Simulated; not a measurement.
# Se: stress in a strained cell

Aim: deform Se (equal xx and yy strain of -2 %) and compute stress, forces and field gradients with LAPW, PAW and all-electron datasets made for the crystal.

Computed with an electronic-structure code (DFT LDA, scalar-relativistic, unless a step's input says otherwise).

**1. The starting structure**

Symmetry: P3_121, No. 152, trigonal system. The conventional cell has a = 4.366 Å, b = 4.366 Å, c = 4.954 Å, α = 90.00°, β = 90.00°, γ = 120.00°. Se (site symmetry 2) is surrounded by 2 Se at 2.37 Å.

Coordinates:

```
Se
1.0
     4.36620    0.00000    0.00000
    -2.18310    3.78124    0.00000
     0.00000    0.00000    4.95360
Se
3
Direct
  0.22540 0.00000 0.33333
  0.00000 0.22540 0.66667
  0.77460 0.77460 0.00000
```

Atoms are numbered in the order of the input: Se1, Se2, Se3.

**2. The deformed structure**

Space group P3_121 before, P3_121 after.

**3. All-electron LAPW**

File input.yaml:

```yaml
crystal:
  lattice:
    - [4.2788759499, 0.0, 0.0]
    - [-2.139437975, 3.7056152723, 0.0]
    - [0.0, 0.0, 4.9536]
  atoms:
    - { symbol: Se, position: [0.2254, 0.0, 0.3333333333] }
    - { symbol: Se, position: [0.0, 0.2254, 0.6666666667] }
    - { symbol: Se, position: [0.7746, 0.7746, 0.0] }
kpoints:
  mp_grid: { grid: [6, 6, 5] }
  band_path:
    path:
      - [0.0, 0.0, 0.0]
      - [0.5, 0.0, 0.0]
      - [0.3333333333, 0.3333333333, 0.0]
      - [0.0, 0.0, 0.0]
      - [0.0, 0.0, 0.5]
      - [0.5, 0.0, 0.5]
      - [0.3333333333, 0.3333333333, 0.5]
      - [0.0, 0.0, 0.5]
      - [0.5, 0.0, 0.5]
    npoints: 5
scf:
  occupations: { method: fermi_dirac, width: 0.03 }
hamiltonian:
  xc: lda
  pseudopotentials: { kind: all_electron, lapw: { basis_error: 0.0005 } }
output:
  forces: true
  stress: true
  eigenvalues: true
```

Run with:

```
$ dft run input.yaml --threads 1 --pin off --max-ram 4096MiB --backend cpu --events-out ev --progress --plain --runs-dir out
```

The program printed, shortened:

```text
LAPW: plane waves up to 9.771 Å⁻¹, error target 5.0e-4 eV per atom; small_component_spin mean_spin; Se in spheres of 1.174 Å, 24 of its electrons in bands, Dirac shells []
[...]
Pseudopotentials: kind: all_electron
Pseudopotential: Se, LAPW, valence charge 24, Koelling and Harmon's equation, gaussian nucleus
Functional definition: SPW92
[...]
Crystal: 3 atoms, lattice volume = 78.544 Å³
Basis set: ecut = 363.7496425386672 eV, 1263 PW (Γ), exchange–correlation at level 2
Bands: 44, of which v1, the nominal top of the filled ones, is band 36 counted from 1 (35 counted from 0)
Symmetry: 6 space group operations
Space group: P3121 (ITA 152), of the structure as read, at distance tolerance 4.3e-5 Å
k-points: 27 of 180 (time reversal used)
[...]
SCF iter   1: F=—  HF=-198119.870943 eV  |F-HF|=—  |Δ(HF+E_count)|=         —  Δρ=2.08e-2  dr2=2.28e-1  ethr=3.18e-4  ⟨swp⟩=2.8  Hψ=7360  notcnv=0
[...]
the basis was enlarged: its passes take 408.5 KiB over the memory plan, 1 of 1 planned eigensolver slots
[...]
SCF iter   8: F=-198119.764416 eV  HF=-198119.764416 eV  |F-HF|=2.30e-9  |Δ(HF+E_count)|=   2.92e-7  Δρ=4.98e-6  dr2=2.58e-8  ethr=8.52e-10  ⟨swp⟩=2.7  Hψ=3295  notcnv=0
[...]
NSCF: frozen V_eff on 41 k-points
SCF converged after 8 iterations
Free energy (F): -198119.764416 eV
[...]
E sigma→0 (E₀):  -198119.764416 eV
Fermi energy:    8.261244 eV
[...]
--- Forces (eV/Å), atoms counted from 1 ---
  atom   1  Se     0.60205903     0.00000000     0.00000000
  atom   2  Se    -0.30102952     0.52139842    -0.00000000
  atom   3  Se    -0.30102952    -0.52139842    -0.00000000
[...]
--- Stress (GPa, compression-positive) ---
        0.013269      -0.000000       0.000000
       -0.000000       0.013269       0.000000
        0.000000       0.000000       1.940546
  P = ⅓ Tr σ = 0.6557 GPa (6.557 kbar)
--- Band table (eV; the first three rows and the last of 27) ---
[...]
```

Run time: 70 s. Hardware: 1 thread of Arm Neoverse V1, shared host; peak memory 0.39 GiB.

Read from it: pressure 0.66 GPa; gap 0.84 eV, indirect from L–H to H; largest force 0.602 eV/Å.

**4. PAW on the default files**

File input.yaml:

```yaml
crystal:
  lattice:
    - [4.2788759499, 0.0, 0.0]
    - [-2.139437975, 3.7056152723, 0.0]
    - [0.0, 0.0, 4.9536]
  atoms:
    - { symbol: Se, position: [0.2254, 0.0, 0.3333333333] }
    - { symbol: Se, position: [0.0, 0.2254, 0.6666666667] }
    - { symbol: Se, position: [0.7746, 0.7746, 0.0] }
kpoints:
  mp_grid: { grid: [6, 6, 5] }
scf:
  occupations: { method: fermi_dirac, width: 0.03 }
hamiltonian:
  xc: lda
  pseudopotentials: { kind: paw }
output:
  forces: true
  stress: true
  eigenvalues: true
  efg: { contact_densities: true }
  write_density: true
  write_potential: true
  elf: true
  volumetric_format: npy
```

Run with:

```
$ dft run input.yaml --threads 1 --pin off --max-ram 4096MiB --backend cpu --events-out ev --progress --plain --runs-dir out
```

The program printed:

```text
Engine: dft
Pseudopotentials: kind: paw
Pseudopotential: Se, paw, valence charge 16, recommended cutoff 420 eV (normal)
[... 1 set-up line as earlier in the session ...]
  exchange = slater_x
  correlation = pw_c
Crystal: 3 atoms, lattice volume = 78.544 Å³
Basis set: ecut = 420 eV, 1511 PW (Γ)
Bands: 29, of which v1, the nominal top of the filled ones, is band 24 counted from 1 (23 counted from 0)
[... 2 set-up lines as earlier in the session ...]
k-points: 27 of 180 (time reversal used)
Non-local potential: Se, projectors of the file, l = 0: 2, l = 1: 2, l = 2: 3, l = 3: 1
PAW form: soft (Blöchl's): semilocal exchange-correlation on the pseudo side does not see the compensation charge
PAW frozen core: Se, regenerated for the run's functional, and the local potential with it (the file was generated under x = pbe(κ = 0.804, μ = 0.2195149727645171), c = pbe(β = 0.06672455060314922))
PAW one-centre angular grid: Se, 590 points (default); XC on 64 Gauss nodes
Initial density: superposition of atomic densities (neutral atoms: chi_scale 0, normalization atom), corrected by the library's trained network
Initial wavefunctions: pseudopotential atomic-orbital guess
Functional: x = slater, c = lda
SCF iter   1: F=—  HF=-16149.646535 eV  |F-HF|=—  |Δ(HF+E_count)|=         —  Δρ=5.11e-3  dr2=8.79e-3  ethr=1.77e-3  ⟨swp⟩=6.1  Hψ=3606  notcnv=0
preconditioner: auto → Resta (q_TF=auto, 2.513 Å⁻¹)  ε∞=3.9  [insulator: Δε(μ)=1.198 eV  Ē_g=10.521 eV  σ=0.030 eV  W_gap=1.00  n_scr=20 (ndim 8)  ℏωp=17.8 eV  f_vac=0.080  D(μ)=0.00/eV (n_scr^D=0)  ε∞_Penn≈3.9]
SCF iter   2: F=—  HF=-16149.644537 eV  |F-HF|=—  |Δ(HF+E_count)|=   2.00e-3  Δρ=2.77e-3  dr2=2.80e-3  ethr=1.83e-5  ⟨swp⟩=1.6  Hψ=1023  notcnv=0
SCF iter   3: F=—  HF=-16149.644072 eV  |F-HF|=—  |Δ(HF+E_count)|=   4.65e-4  Δρ=2.35e-4  dr2=5.64e-5  ethr=5.83e-6  ⟨swp⟩=2.0  Hψ=1000  notcnv=0
SCF iter   4: F=—  HF=-16149.644074 eV  |F-HF|=—  |Δ(HF+E_count)|=   2.52e-6  Δρ=9.05e-5  dr2=7.20e-6  ethr=1.17e-7  ⟨swp⟩=2.0  Hψ=1321  notcnv=0
SCF iter   5: F=—  HF=-16149.644076 eV  |F-HF|=—  |Δ(HF+E_count)|=   1.84e-6  Δρ=2.32e-5  dr2=5.40e-7  ethr=1.50e-8  ⟨swp⟩=2.0  Hψ=1403  notcnv=0
SCF iter   6: F=-16149.644076 eV  HF=-16149.644076 eV  |F-HF|=2.11e-8  |Δ(HF+E_count)|=   6.80e-8  Δρ=6.79e-6  dr2=4.38e-8  ethr=2.08e-10  ⟨swp⟩=10.8  Hψ=6793  notcnv=0
SCF 1 converged in 6 iterations: F = -16149.644076 eV  dr2 = 4.38e-8
SCF converged after 6 iterations
Free energy (F): -16149.644076 eV
Harris-Foulkes:  -16149.644076 eV  (|F-HF|=2.11e-8)
Internal energy: -16149.644076 eV  (E = F + TS)
E sigma→0 (E₀):  -16149.644076 eV
Fermi energy:    7.703856 eV
--- Per-component energies (eV) ---
  E_band       = -1222.848276
  E_kinetic    = 354.726269
  E_local      = -7637.117717  (includes V_loc(G=0)·N_el)
  E_nonlocal   = -1763.506110
  E_hartree    = 3740.247143
  E_xc         = -309.670202
  E_vxc        = -293.939519  (∫ρ·V_xc dr)
  E_paw        = -5482.791600  (= ΣΔE_a)
  E_vpaw       = 636.489739  (= ΣTr[D̂ρ^β])
  E_aug_tail   = -0.001839  (compensation charges beyond the density's cutoff)
  E_ewald      = -5058.182106
  E_core_change = 6.652087  (= ΣΔE_core)
  E_smearing   = -0.000000  (= −TS)
  E_closure    = -0.000000  (closes the sum)
  Σ components = -16149.644076   (vs F -16149.644076, Δ=0.00e0)
--- Forces (eV/Å), atoms counted from 1 ---
  atom   1  Se     0.60356743     0.00000000     0.00000000
  atom   2  Se    -0.30178372     0.52270473    -0.00000000
  atom   3  Se    -0.30178372    -0.52270473    -0.00000000
  max |Σ_I F_I| component: 1.11e-16 eV/Å
--- Stress (GPa, compression-positive) ---
        0.007716      -0.000000      -0.000000
       -0.000000       0.007716       0.000000
        0.000000      -0.000000       1.935749
  P = ⅓ Tr σ = 0.6504 GPa (6.504 kbar)
--- PAW observables at the nuclei: V_zz in 10²¹ V/m², potentials from the cell's mean, atoms counted from 1 ---
  atom   1  Se V_zz =   -49.505386   η = 0.3596   by run symmetry: allowed
            electrostatic potential = -4708.067722 V   contact ρ = 261649.509669 e/Å³
  atom   2  Se V_zz =   -49.505386   η = 0.3596   by run symmetry: allowed
            electrostatic potential = -4708.067722 V   contact ρ = 261649.509671 e/Å³
  atom   3  Se V_zz =   -49.505386   η = 0.3596   by run symmetry: allowed
            electrostatic potential = -4708.067722 V   contact ρ = 261649.509671 e/Å³
--- Band table (eV; the first three rows and the last of 27) ---
  k-point 0: bands = ["-41.3337", "-41.3337", "-41.2918", "-41.2837", "-41.2837", "-41.2318", "-41.1199", "-41.1141", "-41.1141", "-41.0675", "-41.0675", "-41.0639", "-41.0435", "-41.0147", "-41.0147", "-9.0020", "-4.7397", "-4.7397", "3.2609", "3.2609", "3.2846", "5.0397", "5.0397", "6.7515", "8.9799", "8.9799", "9.3415", "13.1568", "13.4079"]
  k-point 1: bands = ["-41.3461", "-41.3187", "-41.2930", "-41.2886", "-41.2759", "-41.2369", "-41.1197", "-41.1164", "-41.1117", "-41.0689", "-41.0662", "-41.0641", "-41.0410", "-41.0200", "-41.0113", "-8.8084", "-6.1147", "-3.3934", "2.7341", "3.3962", "3.5800", "5.0921", "5.3638", "6.4557", "8.6475", "8.6961", "8.9730", "13.8056", "13.9710"]
  k-point 2: bands = ["-41.3529", "-41.3054", "-41.2971", "-41.2911", "-41.2643", "-41.2496", "-41.1192", "-41.1181", "-41.1103", "-41.0698", "-41.0651", "-41.0644", "-41.0346", "-41.0270", "-41.0096", "-8.2368", "-7.3182", "-2.4465", "2.2020", "3.6393", "3.7422", "5.3502", "5.8324", "5.8402", "8.2760", "8.3773", "8.4503", "13.2479", "14.0983"]
  k-point 26: bands = ["-41.3528", "-41.3050", "-41.2968", "-41.2910", "-41.2643", "-41.2496", "-41.1193", "-41.1182", "-41.1101", "-41.0703", "-41.0649", "-41.0641", "-41.0361", "-41.0279", "-41.0078", "-7.7029", "-6.9227", "-3.6650", "1.2584", "1.6912", "2.3575", "5.6129", "6.6026", "7.0559", "8.3958", "9.9131", "10.0695", "13.6129", "14.8845"]
```

Run time: 8.3 s. Hardware: 1 thread of Arm Neoverse V1, shared host; peak memory 0.33 GiB.

Result: pressure 0.65 GPa; gap on the k mesh 1.20 eV; largest force 0.604 eV/Å; Vzz Se1 -49.5 (η = 0.36) (10²¹ V/m²).

Density in a lattice plane of the grid's cell (edges 4.28 and 4.95 Å, at 0.000 of the third edge), which holds Se.

Ten even steps from '0' (0.02 e/Å³) to '9' (33.55 e/Å³):
```
00000000000000000000
00000000000000000000
00000000000000000000
00000000000000000000
00000000000000000000
00000000000000000000
00000000000000000000
00000000000000000000
00000000000000000000
00000000000000000000
00001100000000000000
00024420000000000000
00149951000000000000
00148841000000000000
00012310000000000000
00000000000000000000
00000000000000000000
00000000000000000000
00000000000000000000
00000000000000000000
```
Columns run along the first of these edges and rows up along the second, over one cell in 20 and 20 even steps from the bottom left corner. Atoms in the plane (fractional): Se at (0.23, 0.33).

ELF in the same plane.

Ten even steps from ' ' (0.01) to '@' (0.82):
```
**++==--::..          ::==**##%%%%%%%%##
##**==--..            ..--==**####%%%%##
##**==--..            ..::--++**##%%%%%%
##**==--..            ..::--++**##%%%%%%
##**==--..            ..--++**##%%%%%%##
**++==--::..          ::++##%%%%%%%%####
**++++==--::....      ::**%%@@@@@@%%%%##
****++++======--::..  ..++%%@@@@@@%%%%##
##############**++--....--**%%@@@@%%####
####%%%%%%%%%%%%%%**--....--**##########
##%%%%%%####%%@@@@%%++::....--==++++++**
**####++====**@@@@@@##--..    ....::--++
**##**--..::++%%@@@@%%==..        ..--++
**##**--::::++%%@@@@%%==..      ....--++
######**++++##@@@@@@##--..  ..::::--==++
##%%%%%%%%%%@@@@@@##==....::==++********
######%%%%%%%%%%##++::..::==##%%%%%%####
####**********++==::....--##@@@@@@%%%%##
****++====----::..    ::++%%@@@@@@%%%%##
**++==--::....        ::**%%@@@@@@%%####
```
Columns run along the first of these edges and rows up along the second, over one cell in 20 and 20 even steps from the bottom left corner. Atoms in the plane (fractional): Se at (0.23, 0.33).

Both are smooth fields of the valence electrons: close to the nuclei they are not physical.

Maxima of ELF outside the ion cores: 0.90 beside Se, off the lines to its neighbours, 0.8 Å from Se.

**5. All-electron PAW on datasets made for the crystal**

input.yaml, as its differences from that of step 4:

```diff
@@ -15,3 +15,3 @@
   xc: lda
-  pseudopotentials: { kind: paw }
+  pseudopotentials: { kind: all_electron, datasets: crystal }
 output:
@@ -21,5 +21 @@
   efg: { contact_densities: true }
-  write_density: true
-  write_potential: true
-  elf: true
-  volumetric_format: npy
```

Run with:

```
$ dft run input.yaml --threads 1 --pin off --max-ram 4096MiB --backend cpu --events-out ev --progress --plain --runs-dir out
```

The program printed:

```text
hamiltonian.pseudopotentials.datasets: crystal makes datasets for this crystal and solves the spheres of its atoms anew in each pass: cutoff 200.0 eV, the density's 1000.0 eV; for an error of 0.50 meV an atom under PBE, 1.5 meV for the cell; an energy difference from a run of another recipe may be off by several times the error for the cell, under r2SCAN by more, where some 0.1 meV an atom stays at smaller errors; Se in spheres of 1.169 Å, 6 of its electrons in bands, 10 on its site; only band paths and densities of states list, in semicore columns, the levels of the semicore shells that are solved separately: 3d of Se
[... 2 set-up lines as earlier in the session ...]
Pseudopotential: Se, paw, valence charge 16, recommended cutoff 200 eV (normal), Koelling and Harmon's equation, gaussian nucleus
[... 3 set-up lines as earlier in the session ...]
Crystal: 3 atoms, lattice volume = 78.544 Å³
Basis set: ecut = 200 eV, 527 PW (Γ)
Bands: 13, of which v1, the nominal top of the filled ones, is band 9 counted from 1 (8 counted from 0)
[... 2 set-up lines as earlier in the session ...]
k-points: 27 of 180 (time reversal used)
Non-local potential: Se, projectors of the file, l = 0: 1, l = 1: 1
[... 1 set-up line as earlier in the session ...]
PAW one-centre angular grid: Se, 110 points (default); XC on its mesh's 1849 points in the sphere
Initial density: superposition of atomic densities (neutral atoms: chi_scale 0, normalization atom)
[... 2 set-up lines as earlier in the session ...]
iter 1 solved again at ethr=2.00e-3 eV; its pass at ethr=1.00e-1 eV (dr2=3.60e-1 eV) is discarded
SCF iter   1: F=—  HF=-198119.921479 eV  |F-HF|=—  |Δ(HF+E_count)|=         —  Δρ=2.83e-2  dr2=3.72e-1  ethr=2.00e-3  ⟨swp⟩=4.7  Hψ=2205  notcnv=0
preconditioner: auto → Resta (q_TF=auto, 2.134 Å⁻¹)  ε∞=4.3  [insulator: Δε(μ)=1.351 eV  Ē_g=9.824 eV  σ=0.030 eV  W_gap=1.00  n_scr=20 (ndim 8)  ℏωp=17.8 eV  f_vac=0.000  D(μ)=0.00/eV (n_scr^D=0)  ε∞_Penn≈4.3]
SCF iter   2: F=—  HF=-198119.790530 eV  |F-HF|=—  |Δ(HF+E_count)|=   1.31e-1  Δρ=1.42e-2  dr2=9.69e-2  ethr=2.00e-3  ⟨swp⟩=2.0  Hψ=703  notcnv=0
iter 3 solved again at ethr=7.33e-6 eV; its pass at ethr=5.38e-4 eV (dr2=1.32e-3 eV) is discarded
SCF iter   3: F=—  HF=-198119.764648 eV  |F-HF|=—  |Δ(HF+E_count)|=   2.59e-2  Δρ=1.69e-3  dr2=1.44e-3  ethr=7.33e-6  ⟨swp⟩=3.5  Hψ=1924  notcnv=0  defer=7
the run starts again with another attempt (closed shells solved on their sites where possible, otherwise among the bands; 1.35 times the cutoff; recipe a93c535e552b.33; cutoff 270.0 eV, the density's 1080.0 eV; only band paths and densities of states list, in semicore columns, the levels of the semicore shells that are solved separately: 3d of Se; 97 passes left). Why: plane waves from the cutoff to 1.5 times it account for -3.3e-3 eV an atom, more than the datasets bear (hamiltonian.pseudopotentials.dataset_attempts: first makes no other)
Basis set: ecut = 270 eV, 793 PW (Γ)
iter 1 solved again at ethr=2.00e-3 eV; its pass at ethr=1.00e-1 eV (dr2=3.60e-1 eV) is discarded
SCF iter   1: F=—  HF=-198119.933040 eV  |F-HF|=—  |Δ(HF+E_count)|=         —  Δρ=2.82e-2  dr2=3.71e-1  ethr=2.00e-3  ⟨swp⟩=4.6  Hψ=2189  notcnv=0
SCF iter   2: F=—  HF=-198119.800879 eV  |F-HF|=—  |Δ(HF+E_count)|=   1.32e-1  Δρ=1.41e-2  dr2=9.65e-2  ethr=2.00e-3  ⟨swp⟩=2.0  Hψ=703  notcnv=0  defer=1
iter 3 solved again at ethr=7.53e-6 eV; its pass at ethr=5.36e-4 eV (dr2=1.36e-3 eV) is discarded
SCF iter   3: F=—  HF=-198119.764778 eV  |F-HF|=—  |Δ(HF+E_count)|=   3.61e-2  Δρ=1.55e-3  dr2=1.40e-3  ethr=7.53e-6  ⟨swp⟩=3.4  Hψ=1871  notcnv=0  defer=8
SCF iter   4: F=—  HF=-198119.764756 eV  |F-HF|=—  |Δ(HF+E_count)|=   2.12e-5  Δρ=6.35e-4  dr2=2.54e-4  ethr=7.53e-6  ⟨swp⟩=2.1  Hψ=610  notcnv=0  defer=3
SCF iter   5: F=—  HF=-198119.764787 eV  |F-HF|=—  |Δ(HF+E_count)|=   3.02e-5  Δρ=6.50e-5  dr2=4.29e-6  ethr=1.41e-6  ⟨swp⟩=2.1  Hψ=600  notcnv=0  defer=2
SCF iter   6: F=—  HF=-198119.764789 eV  |F-HF|=—  |Δ(HF+E_count)|=   2.32e-6  Δρ=1.48e-5  dr2=1.85e-7  ethr=2.38e-8  ⟨swp⟩=2.3  Hψ=607  notcnv=0  defer=1
SCF iter   7: F=-198119.764789 eV  HF=-198119.764789 eV  |F-HF|=4.80e-9  |Δ(HF+E_count)|=   8.94e-8  Δρ=4.09e-6  dr2=1.46e-8  ethr=1.03e-9  ⟨swp⟩=3.0  Hψ=730  notcnv=0  defer=1
SCF 1 converged in 7 iterations: F = -198119.764789 eV  dr2 = 1.46e-8
  Residual-converged pass: ⟨swp⟩=3.4  Hψ=817  notcnv=0  max |occ|·‖R‖ = 6.4e-6 eV (tolerance 6.5e-6 eV)  dr2=1.47e-8  dr2_onsite=4.93e-9  max |Δocc| = 1.9e-13
SCF converged after 7 iterations
Free energy (F): -198119.764789 eV
Harris-Foulkes:  -198119.764789 eV  (|F-HF|=4.80e-9)
Internal energy: -198119.764789 eV  (E = F + TS)
E sigma→0 (E₀):  -198119.764789 eV
Past the cutoff: the bands carry plane waves up to 1.75 times it, of which those up to 1.5 times it add -0.000038 eV an atom, each by itself; the spheres take 0.000024 eV an atom off the energy for waves past 1.75 times it
By the cutoff:   a pressure is off by up to 0.005 GPa (1.2 times the spheres' own share and the shells' term, over an atom's volume, and 0.004 GPa: a bound that held against runs at twice the plane waves)
Past the cutoffs: a stress includes 0.0019 GPa for waves and charges beyond them, in addition to the slope of what the spheres take
In the spheres:  the bands' charges fall short by 1.5e-7 e at most (sound up to 1e-3), those of shells solved beside the bands by 4.3e-8 e (sound up to 5e-4)
Fermi energy:    8.261301 eV
--- Per-component energies (eV) ---
  The terms above E_closure are by the made datasets' own strengths, without shells solved beside the bands.
--- Forces (eV/Å), atoms counted from 1 ---
  atom   1  Se     0.60244894     0.00000000     0.00000000
  atom   2  Se    -0.30122447     0.52173608    -0.00000000
  atom   3  Se    -0.30122447    -0.52173608     0.00000000
  max |Σ_I F_I| component: 1.11e-16 eV/Å
--- Stress (GPa, compression-positive) ---
        0.011855      -0.000000       0.000000
       -0.000000       0.011855       0.000000
        0.000000       0.000000       1.939718
  P = ⅓ Tr σ = 0.6545 GPa (6.545 kbar)
  It holds what live shells' own plane waves past their cutoff add
--- PAW observables at the nuclei: V_zz in 10²¹ V/m², potentials from the cell's mean, atoms counted from 1 ---
  atom   1  Se V_zz =   -50.073612   η = 0.3607   by run symmetry: allowed
            electrostatic potential = -4704.559511 V   contact ρ = 261715.203716 e/Å³
  atom   2  Se V_zz =   -50.073612   η = 0.3607   by run symmetry: allowed
            electrostatic potential = -4704.559511 V   contact ρ = 261715.203714 e/Å³
  atom   3  Se V_zz =   -50.073612   η = 0.3607   by run symmetry: allowed
            electrostatic potential = -4704.559511 V   contact ρ = 261715.203714 e/Å³
--- Band table (eV; the first three rows and the last of 27) ---
  k-point 0: bands = ["-8.4422", "-4.1816", "-4.1816", "3.8198", "3.8198", "3.8435", "5.5945", "5.5945", "7.3051", "9.5415", "9.5415"]
  k-point 1: bands = ["-8.2486", "-5.5559", "-2.8366", "3.2948", "3.9549", "4.1379", "5.6469", "5.9184", "7.0097", "9.2089", "9.2569"]
  k-point 2: bands = ["-7.6772", "-6.7588", "-1.8912", "2.7645", "4.1976", "4.3001", "5.9050", "6.3871", "6.3946", "8.8362", "8.9380"]
  k-point 26: bands = ["-7.1427", "-6.3632", "-3.1104", "1.8197", "2.2486", "2.9142", "6.1698", "7.1576", "7.6102", "8.9580", "10.4733"]
```

It took 9.3 s on 1 thread of Arm Neoverse V1, shared host; peak memory 0.39 GiB.

Read from it: pressure 0.65 GPa; gap on the k mesh 1.21 eV; largest force 0.602 eV/Å; Vzz Se1 -50.1 (η = 0.36) (10²¹ V/m²).

**6. Side by side**

Stress (GPa, compression positive):

```tsv
method	xx	yy	zz	yz	xz	xy
LAPW	0.01	0.01	1.94	0.00	0.00	0.00
PAW	0.01	0.01	1.94	0.00	0.00	0.00
crystal datasets	0.01	0.01	1.94	0.00	0.00	0.00
```

Forces (eV/Å):

```tsv
atom	LAPW x	LAPW y	LAPW z	PAW x	PAW y	PAW z	crystal datasets x	crystal datasets y	crystal datasets z
Se1	0.602	0.000	0.000	0.604	0.000	0.000	0.602	0.000	0.000
Se2	-0.301	0.521	0.000	-0.302	0.523	0.000	-0.301	0.522	0.000
Se3	-0.301	-0.521	0.000	-0.302	-0.523	0.000	-0.301	-0.522	0.000
```

```
          method  pressure (GPa)  gap on the k mesh (eV)  largest force (eV/Å)  Vzz Se1 (10²¹ V/m²)  SCF cycles, by the record's count
            LAPW            0.66                    1.21                 0.602                    –                                  8
             PAW            0.65                    1.20                 0.604               -49.51                                  6
crystal datasets            0.65                    1.21                 0.602               -50.07                                 10
```

**7. Results**

```
                                 quantity                                           value
                                 pressure  LAPW 0.66, PAW 0.65, crystal datasets 0.65 GPa
largest shear or deviatoric stress (LAPW)                                        1.28 GPa
```

In words: The largest part of the stress beyond the pressure is 1.28 GPa in size, in the zz component; the atoms are carried along and not relaxed. No run of the undeformed cell stands beside it, so pressure and stress hold what the given cell had before the change, as far as its symmetry allows. PAW: stress within 0.01 GPa of LAPW, forces within 2 meV/Å. Crystal datasets: stress within 0.01 GPa of LAPW, forces within 1 meV/Å.
